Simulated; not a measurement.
# Zn3CdS4: candidate structures, part 2 of 4

2 trial structures of Zn3CdS4 are relaxed, then compared.

DFT PBE, scalar-relativistic, plane waves, PAW. Earlier steps stand in the parts before.

**4. Changing settings: xc r2scan, occupations.method methfessel_paxton, occupations.width 0.001, mixing.algorithm broyden, mixing.beta 0.3, mixing.ndim 16, ecutwfc left out**

File input.yaml:

```yaml
crystal:
  lattice:
    - [5.51101202, 0.0, 0.0]
    - [0.0, 5.51101202, 0.0]
    - [0.0, 0.0, 5.51101202]
  atoms:
    - { symbol: Zn, position: [0.0, 0.5, 0.5] }
    - { symbol: Zn, position: [0.5, 0.0, 0.5] }
    - { symbol: Zn, position: [0.5, 0.5, 0.0] }
    - { symbol: Cd, position: [0.0, 0.0, 0.0] }
    - { symbol: S, position: [0.26268019, 0.26268019, 0.26268019] }
    - { symbol: S, position: [0.73731981, 0.73731981, 0.26268019] }
    - { symbol: S, position: [0.26268019, 0.73731981, 0.73731981] }
    - { symbol: S, position: [0.73731981, 0.26268019, 0.73731981] }
kpoints:
  mp_grid: { grid: [6, 6, 6] }
hamiltonian:
  xc: r2scan
scf:
  occupations: { method: methfessel_paxton, width: 0.001 }
  mixing: { algorithm: broyden, beta: 0.3, ndim: 16 }
output:
  forces: true
  eigenvalues: true
  stress: true
relax:
  adjacent_minimum: "off"
  f_tol: 0.01
  max_steps: 80
  cell: { stress_tol: 0.05 }
```

On the command line:

```bash
$ dft run input.yaml --threads 1 --pin off --max-ram 2560MiB --backend cpu --events-out ev --progress --plain --runs-dir out
```

Standard output:

```text
Warning: RAYON_NUM_THREADS=1 ignored (pool sized by the plan → 1); use --threads N
Engine: dft, aarch64-unknown-linux-gnu
Pseudopotentials: kind: paw
Pseudopotential: Zn, paw, valence charge 12, recommended cutoff 500 eV (meta_gga), Zn.paw
Pseudopotential: Cd, paw, valence charge 20, recommended cutoff 500 eV (meta_gga), Cd.paw
Pseudopotential: S, paw, valence charge 6, recommended cutoff 500 eV (meta_gga), S.paw
Functional definition: r2SCAN
  parameter k0 = 0.174
  parameter k1 = 0.065
  parameter a1 = 4.9479
  exchange = r2scan_x(k0 = k0, k1 = k1, a1 = a1)
  correlation = r2scan_c
Crystal: 8 atoms, lattice volume = 167.376 Å³
Basis set: ecut = 500 eV, 4169 PW (Γ), exchange–correlation on 180×180×180 points (64 copies of the dense FFT grid, shifted against one another)
Bands: 48, of which v1, the nominal top of the filled ones, is band 40 counted from 1 (39 counted from 0)
Symmetry: 24 space group operations
Space group: P-43m (ITA 215), of the structure as read, at distance tolerance 5.5e-5 Å
k-points: 20 of 216 (time reversal used)
Non-local potential: Zn, projectors of the file, l = 0: 2, l = 1: 2, l = 2: 3, l = 3: 1
Non-local potential: Cd, projectors of the file, l = 0: 3, l = 1: 2, l = 2: 2, l = 3: 1
Non-local potential: S, projectors of the file, l = 0: 2, l = 1: 2, l = 2: 2
PAW form: soft (Blöchl's): semilocal exchange-correlation on the pseudo side does not see the compensation charge
PAW frozen core: Zn, regenerated for the run's functional (the file was generated under x = pbe(κ = 0.804, μ = 0.2195149727645171), c = pbe(β = 0.06672455060314922))
PAW frozen core: Cd, regenerated for the run's functional (the file was generated under x = pbe(κ = 0.804, μ = 0.2195149727645171), c = pbe(β = 0.06672455060314922))
PAW frozen core: S, regenerated for the run's functional (the file was generated under x = pbe(κ = 0.804, μ = 0.2195149727645171), c = pbe(β = 0.06672455060314922))
PAW one-centre angular grid: Zn, 590 points (default); XC on 261 of its mesh's 2673 points in the sphere
PAW one-centre angular grid: Cd, 590 points (default); XC on 160 Gauss nodes
PAW one-centre angular grid: S, 302 points (default); XC on 160 Gauss nodes
Initial density: superposition of atomic densities (neutral atoms: chi_scale 0, normalization atom), corrected by the library's trained network
Initial wavefunctions: pseudopotential atomic-orbital guess
Functional: x = r2scan, c = r2scan; τ floored in thin density (d = 2e-4 eV/Å³)
SCF iter   1: F=—  HF=-21875.819825 eV  |F-HF|=—  |Δ(HF+E_count)|=         —  Δρ=1.35e-2  dr2=1.53e-1  dr2_τ=3.50e-2  ethr=1.77e-3  ⟨swp⟩=8.6  Hψ=4010  notcnv=0
preconditioner: auto → none  [insulator: Δε(μ)=2.277 eV  Ē_g=11.421 eV  σ=0.001 eV  W_gap=1.00  n_scr=32 (ndim 16)  ℏωp=24.4 eV  f_vac=0.050  D(μ)=0.00/eV (n_scr^D=0)  ε∞_Penn≈5.5]
SCF iter   2: F=—  HF=-21875.818354 eV  |F-HF|=—  |Δ(HF+E_count)|=   1.47e-3  S|Δr|=    0.00e0  Δρ=4.61e-3  dr2=1.49e-2  dr2_τ=1.21e-3  ethr=1.91e-4  ⟨swp⟩=2.2  Hψ=1769  notcnv=0  defer=60  κ⁻¹=1.0e0(r=1)
SCF iter   3: F=—  HF=-21875.822276 eV  |F-HF|=—  |Δ(HF+E_count)|=   3.92e-3  S|Δr|=    0.00e0  Δρ=2.93e-3  dr2=6.04e-3  dr2_τ=2.78e-4  ethr=1.86e-5  ⟨swp⟩=2.0  Hψ=1160  notcnv=0  defer=60  κ⁻¹=1.4e-2(r=2)
SCF iter   4: F=—  HF=-21875.824027 eV  |F-HF|=—  |Δ(HF+E_count)|=   1.75e-3  S|Δr|=    0.00e0  Δρ=7.05e-4  dr2=3.44e-4  dr2_τ=1.58e-5  ethr=7.55e-6  ⟨swp⟩=2.0  Hψ=1000  notcnv=0  defer=60  κ⁻¹=3.8e-3(r=3)
SCF iter   5: F=—  HF=-21875.824177 eV  |F-HF|=—  |Δ(HF+E_count)|=   1.50e-4  S|Δr|=    0.00e0  Δρ=1.25e-4  dr2=1.43e-5  dr2_τ=6.09e-7  ethr=4.30e-7  ⟨swp⟩=2.4  Hψ=1772  notcnv=0  defer=60  κ⁻¹=1.8e-4(r=4)
SCF iter   6: F=—  HF=-21875.824129 eV  |F-HF|=—  |Δ(HF+E_count)|=   4.83e-5  S|Δr|=    0.00e0  Δρ=5.22e-5  dr2=2.60e-6  dr2_τ=1.39e-7  ethr=1.79e-8  ⟨swp⟩=2.0  Hψ=1645  notcnv=0  defer=60  κ⁻¹=1.1e-5(r=5)
SCF iter   7: F=—  HF=-21875.824130 eV  |F-HF|=—  |Δ(HF+E_count)|=   1.03e-6  S|Δr|=    0.00e0  Δρ=2.17e-5  dr2=3.50e-7  dr2_τ=2.11e-8  ethr=3.24e-9  ⟨swp⟩=2.2  Hψ=1477  notcnv=0  defer=60  κ⁻¹=3.1e-6(r=6)
SCF iter   8: F=-21875.824130 eV  HF=-21875.824130 eV  |F-HF|=3.56e-8  |Δ(HF+E_count)|=   2.58e-7  S|Δr|=    0.00e0  Δρ=8.23e-6  dr2=5.52e-8  dr2_τ=3.84e-9  ethr=1.25e-10  ⟨swp⟩=9.5  Hψ=4045  notcnv=0
SCF 1 converged in 8 iterations: F = -21875.824130 eV  dr2 = 5.52e-8
relax step   1: F+E_penalty+E_count = -21875.82413046 eV  Δ(F+E_penalty+E_count) = +0.000e0 eV  max|allowed force component| = 7.968e-3 eV/Å  Δτ_max = 0.0000 Å  P = -0.010 GPa  Ω = 167.376 Å³  (8 SCF iters, dr2 threshold 1.00e-7 eV, accepted)
Initial density: handed on by an earlier stage of this run
Initial wavefunctions: pseudopotential atomic-orbital guess (no wavefunctions were taken with the density)
iter 1 solved again at ethr=1.19e-7 eV; its pass at ethr=3.10e-3 eV (dr2=9.51e-5 eV) is discarded
SCF iter   1: F=—  HF=-21875.824189 eV  |F-HF|=—  |Δ(HF+E_count)|=         —  Δρ=8.56e-6  dr2=5.96e-8  dr2_τ=3.85e-9  ethr=1.19e-7  ⟨swp⟩=4.5  Hψ=6872  notcnv=0
preconditioner: auto → none  [insulator: Δε(μ)=2.296 eV  Ē_g=11.271 eV  σ=0.001 eV  W_gap=1.00  n_scr=32 (ndim 16)  ℏωp=24.4 eV  f_vac=0.046  D(μ)=0.00/eV (n_scr^D=0)  ε∞_Penn≈5.7]
SCF iter   2: F=—  HF=-21875.824130 eV  |F-HF|=—  |Δ(HF+E_count)|=   5.84e-5  S|Δr|=    0.00e0  Δρ=5.66e-6  dr2=2.40e-8  dr2_τ=2.09e-9  ethr=7.45e-11  ⟨swp⟩=3.0  Hψ=1986  notcnv=0  κ⁻¹=1.0e0(r=1)
SCF iter   3: F=—  HF=-21875.824130 eV  |F-HF|=—  |Δ(HF+E_count)|=   1.88e-8  S|Δr|=    0.00e0  Δρ=3.06e-6  dr2=6.22e-9  dr2_τ=5.69e-10  ethr=3.00e-11  ⟨swp⟩=2.1  Hψ=1437  notcnv=0  κ⁻¹=4.7e-1(r=2)
SCF iter   4: F=—  HF=-21875.824130 eV  |F-HF|=—  |Δ(HF+E_count)|=   6.54e-9  S|Δr|=    0.00e0  Δρ=1.19e-6  dr2=1.18e-9  dr2_τ=7.90e-11  ethr=7.78e-12  ⟨swp⟩=3.0  Hψ=1756  notcnv=0  κ⁻¹=3.0e-2(r=3)
SCF iter   5: F=-21875.824130 eV  HF=-21875.824130 eV  |F-HF|=1.09e-11  |Δ(HF+E_count)|=   1.06e-9  S|Δr|=    0.00e0  Δρ=2.04e-7  dr2=4.69e-11  dr2_τ=4.24e-12  ethr=1.00e-12  ⟨swp⟩=3.2  Hψ=4250  notcnv=0
SCF 2 converged in 5 iterations: F = -21875.824130 eV  dr2 = 4.69e-11
relax step   2: F+E_penalty+E_count = -21875.82413047 eV  Δ(F+E_penalty+E_count) = -1.056e-8 eV  max|allowed force component| = 7.968e-3 eV/Å  Δτ_max = 0.0000 Å  P = -0.010 GPa  Ω = 167.376 Å³  stress off target by 1.00e-2 GPa  SCF on the basis re-selected at this cell (its energy is not comparable with the rows above)  (5 SCF iters)
basis re-selected at this cell: Δ(F+E_penalty+E_count) = -1.056e-8 eV, ΔP = +0.000 GPa vs the last step (what re-selecting the basis moved, of the pressure what is left beyond the Pulay correction that the steps carried, after the strain that the cell walked since its last selection, with what the two solves' SCF thresholds leave and, on support functions, any second-order correction that the steps lacked; it is no measure of the basis error at this ecutwfc). This SCF's stress stands 1.00e-2 GPa from its target on what of the cell is left free (relax.cell.stress_tol is 5.00e-2 GPa) and its largest allowed force component is 7.97e-3 eV/Å (relax.f_tol is 1.00e-2 eV/Å): within both
SCF converged after 5 iterations
Stability not checked: this state was not tested for a lower state beside it, because cold or Methfessel-Paxton smearing, or corrected tetrahedra, fill the levels in a way that the test cannot read (fill_not_monotonic; see scf.lower_state_search)
Free energy (F): -21875.824130 eV
Harris-Foulkes:  -21875.824130 eV  (|F-HF|=1.09e-11)
Internal energy: -21875.824130 eV  (E = F + TS)
E sigma→0 (E₀):  -21875.824130 eV
Fermi energy:    7.034909 eV
Step filling:    the computed levels leave a gap of 2.2963 eV = 2296.3 smearing widths at the electron count; against every level under it full and every level over it empty, smearing changes F+E_penalty+E_count by +0.00e0 meV and its σ→0 estimate by +0.00e0 meV
--- Per-component energies (eV) ---
  E_band       = -540.790460
  E_kinetic    = 1324.212206
  E_local      = -10204.703331  (includes V_loc(G=0)·N_el)
  E_nonlocal   = 2003.573640
  E_hartree    = 4446.419428
  E_xc         = -907.005015
  E_vxc        = -784.463549  (∫ρ·V_xc dr)
  E_paw        = -12096.341341  (= ΣΔE_a)
  E_vpaw       = -1815.940019  (= ΣTr[D̂ρ^β])
  E_aug_tail   = -0.000179  (compensation charges beyond the density's cutoff)
  E_vtau       = 43.691554  (kinetic-family band-sum trace: ∫τ·v_τ [+ j·A + Jᵃ·Aᵃ] dr)
  E_ewald      = -6440.427844
  E_core_change = -1.551694  (= ΣΔE_core)
  E_smearing   = -0.000000  (= −TS)
  E_closure    = 0.000000  (closes the sum)
  Σ components = -21875.824130   (vs F -21875.824130, Δ=0.00e0)
--- Forces (eV/Å), atoms counted from 1 ---
  atom   1  Zn    -0.00000000     0.00000000    -0.00000000
  atom   2  Zn    -0.00000000     0.00000000     0.00000000
  atom   3  Zn    -0.00000000     0.00000000    -0.00000000
  atom   4  Cd    -0.00000000     0.00000000    -0.00000000
  atom   5  S     -0.00796821    -0.00796821    -0.00796821
  atom   6  S      0.00796821     0.00796821    -0.00796821
  atom   7  S     -0.00796821     0.00796821     0.00796821
  atom   8  S      0.00796821    -0.00796821     0.00796821
  max |Σ_I F_I| component: 4.34e-17 eV/Å
--- Stress (GPa, compression-positive) ---
       -0.010038      -0.000000       0.000000
       -0.000000      -0.010038      -0.000000
        0.000000       0.000000      -0.010038
  P = ⅓ Tr σ = -0.0100 GPa (-0.100 kbar)
--- Band table (eV; the first three rows and the last of 20) ---
  k-point 0: bands = ["-98.2257", "-58.3885", "-58.3885", "-58.3885", "-7.5779", "-6.4824", "-6.4824", "-6.4824", "-1.7941", "-1.7941", "-1.7941", "-1.7839", "-1.7839", "-0.5221", "-0.4488", "-0.4488", "-0.4488", "-0.3037", "-0.3037", "-0.2577", "-0.2577", "-0.2577", "-0.0171", "-0.0171", "-0.0021", "0.0945", "0.0945", "0.0945", "1.2010", "1.2010", "1.8315", "3.6595", "3.6595", "3.6595", "3.7481", "3.7481", "3.7481", "5.8868", "5.8868", "5.8868", "8.1831", "9.6838", "9.6838", "9.6838", "10.1599", "10.5894", "10.5894", "12.8625"]
  k-point 1: bands = ["-98.2257", "-58.3885", "-58.3885", "-58.3885", "-7.5157", "-6.5622", "-6.4820", "-6.4820", "-1.8377", "-1.7914", "-1.7914", "-1.7747", "-1.7613", "-0.5071", "-0.4483", "-0.4483", "-0.4246", "-0.3318", "-0.3069", "-0.2791", "-0.2791", "-0.2314", "-0.0341", "-0.0176", "-0.0107", "0.0076", "0.1286", "0.1286", "1.1931", "1.4214", "1.9647", "3.5422", "3.5422", "3.5672", "3.5925", "3.8554", "3.8554", "5.3546", "5.7204", "5.7204", "8.7783", "9.7984", "10.0592", "10.0592", "10.3884", "10.8510", "10.9207", "12.4946"]
  k-point 2: bands = ["-98.2257", "-58.3885", "-58.3885", "-58.3885", "-7.3442", "-6.7686", "-6.4811", "-6.4811", "-1.9007", "-1.7860", "-1.7860", "-1.7560", "-1.7350", "-0.5019", "-0.4424", "-0.4424", "-0.4152", "-0.3238", "-0.3238", "-0.3176", "-0.3096", "-0.1688", "-0.0845", "-0.0744", "-0.0402", "-0.0178", "0.1978", "0.1978", "1.1755", "1.6478", "2.5242", "3.2927", "3.2959", "3.2959", "3.3925", "4.1915", "4.1915", "4.4030", "5.2933", "5.2933", "9.8256", "10.1576", "10.6910", "11.0231", "11.0231", "11.6634", "11.7462", "11.7512"]
  k-point 19: bands = ["-98.2257", "-58.3885", "-58.3885", "-58.3885", "-6.7750", "-6.7750", "-6.7750", "-6.7042", "-1.7905", "-1.7905", "-1.7905", "-1.6997", "-1.6997", "-0.4862", "-0.4862", "-0.4862", "-0.3487", "-0.3487", "-0.0940", "-0.0940", "-0.0940", "-0.0444", "-0.0444", "-0.0444", "0.0410", "0.0410", "0.0410", "0.0625", "0.6834", "0.6834", "0.6834", "1.0330", "4.7595", "4.7595", "5.0040", "5.0040", "5.0040", "5.2499", "5.2499", "5.2499", "9.5156", "9.5156", "9.5156", "9.6914", "12.9959", "12.9959", "12.9959", "13.3624"]
--- Relaxed structure (1 steps of the walk, 1 accepted, 1 SCFs on fresh bases) ---
  F+E_penalty+E_count = -21875.82413047 eV   max|allowed force component| = 7.968e-3 eV/Å   (the final SCF, on the basis selected at the relaxed cell)
  cell:  # Å, volume = 167.3763 Å³
    - [5.51101202, 0.0, 0.0]
    - [0.0, 5.51101202, 0.0]
    - [0.0, 0.0, 5.51101202]
  atoms:
    - { symbol: Zn, position: [0.0, 0.5, 0.5] }
    - { symbol: Zn, position: [0.5, 0.0, 0.5] }
    - { symbol: Zn, position: [0.5, 0.5, 0.0] }
    - { symbol: Cd, position: [0.0, 0.0, 0.0] }
    - { symbol: S, position: [0.26268019, 0.26268019, 0.26268019] }
    - { symbol: S, position: [0.73731981, 0.73731981, 0.26268019] }
    - { symbol: S, position: [0.26268019, 0.73731981, 0.73731981] }
    - { symbol: S, position: [0.73731981, 0.26268019, 0.73731981] }
```

It took 94 s on 1 thread of Arm Neoverse V1, shared host; peak memory 0.8 GiB.

```tsv
run	ending	energy change	pressure (GPa)	gap (eV)	force (eV/Å)	cycles	time
step 3	converged	-	0.0	1.68	0.01	-	84 s
variant	converged	not comparable	0.0	2.30	0.01	13	94 s
```

After a change of functional the difference of the totals has no physical meaning; the gap on the mesh goes from 1.68 to 2.30 eV and the final volume goes from 172.18 to 167.38 Å³. The smearing and cutoff changed too.

**5. Candidate B: RbZn4As3 type (P4/mmm, No. 123)**

It takes space group P4/mmm (No. 123, tetragonal). Conventional cell: a = 4.120 Å, b = 4.120 Å, c = 10.228 Å, α = 90.00°, β = 90.00°, γ = 90.00°. Zn (site symmetry 4mm) has 4 S at 2.47 Å in its first shell of neighbours. Zn (site symmetry 4/mmm) has 8 S at 2.63 Å in its first shell of neighbours. Cd (site symmetry 4/mmm) is surrounded by 8 Zn at 3.61 Å and 8 S at 4.05 Å and 4 Cd at 4.12 Å. Around S (site symmetry 2mm) lie 4 Zn at 2.47 to 2.63 Å.

```cif
data_structure
_symmetry_space_group_name_H-M 'P4/mmm'
_symmetry_Int_Tables_number 123
_cell_length_a 4.1203
_cell_length_b 4.1203
_cell_length_c 10.2280
_cell_angle_alpha 90.000
_cell_angle_beta 90.000
_cell_angle_gamma 90.000
_cell_volume 173.64
loop_
_atom_site_label
_atom_site_type_symbol
_atom_site_symmetry_multiplicity
_atom_site_Wyckoff_symbol
_atom_site_fract_x
_atom_site_fract_y
_atom_site_fract_z
_atom_site_occupancy
Zn1 Zn 2 h 0.50000 0.50000 0.29233 1
Zn2 Zn 1 a 0.00000 0.00000 0.00000 1
Cd1 Cd 1 b 0.00000 0.00000 0.50000 1
S1 S 4 i 0.00000 0.50000 0.15912 1
```

**6. A first look at the start (candidate B)**

File input.yaml:

```yaml
crystal:
  lattice:
    - [4.1202534583, 0.0, 0.0]
    - [0.0, 4.1202534583, 0.0]
    - [0.0, 0.0, 10.2280348469]
  atoms:
    - { symbol: Zn, position: [0.5, 0.5, 0.29233] }
    - { symbol: Zn, position: [0.5, 0.5, 0.70767] }
    - { symbol: Zn, position: [0.0, 0.0, 0.0] }
    - { symbol: Cd, position: [0.0, 0.0, 0.5] }
    - { symbol: S, position: [0.0, 0.5, 0.15912] }
    - { symbol: S, position: [0.5, 0.0, 0.15912] }
    - { symbol: S, position: [0.0, 0.5, 0.84088] }
    - { symbol: S, position: [0.5, 0.0, 0.84088] }
basis:
  ecutwfc: 420
kpoints:
  mp_grid: { grid: [4, 4, 2] }
hamiltonian:
  xc: pbe
scf:
  occupations: { method: gaussian, width: 0.1 }
  lower_state_search: "off"
output:
  forces: true
  stress: true
  eigenvalues: true
```

On the command line:

```bash
$ dft run input.yaml --threads 1 --pin off --max-ram 2560MiB --backend cpu --events-out ev --progress --plain --runs-dir out
```

Standard output, cut to the lines that bear on the results:

```text
Warning: RAYON_NUM_THREADS=1 ignored (pool sized by the plan → 1); use --threads N
[...]
Pseudopotentials: kind: paw
Pseudopotential: Zn, paw, valence charge 12, recommended cutoff 420 eV (normal), Zn.paw
Pseudopotential: Cd, paw, valence charge 20, recommended cutoff 420 eV (normal), Cd.paw
Pseudopotential: S, paw, valence charge 6, recommended cutoff 420 eV (normal), S.paw
Functional definition: PBE
[...]
Crystal: 8 atoms, lattice volume = 173.636 Å³
[...]
  atom   5  S     -0.00000000     0.00000000     0.43038300
  atom   6  S      0.00000000     0.00000000     0.43038300
  atom   7  S      0.00000000     0.00000000    -0.43038300
  atom   8  S     -0.00000000     0.00000000    -0.43038300
[...]
--- Stress (GPa, compression-positive) ---
        2.563369      -0.000000       0.000000
       -0.000000       2.563369      -0.000000
        0.000000      -0.000000      -2.761843
  P = ⅓ Tr σ = 0.7883 GPa (7.883 kbar)
--- Band table (eV; the first three rows and the last of 12) ---
[...]
```

It took 8.3 s on 1 thread of Arm Neoverse V1, shared host; peak memory 0.43 GiB.

The probe gives pressure 0.8 GPa, largest force 0.43 eV/Å, gap on this mesh none (metal). With stress or forces this large, a rough relaxation on a coarse mesh goes ahead of the careful one.

(Continued in part 3 of 4.)
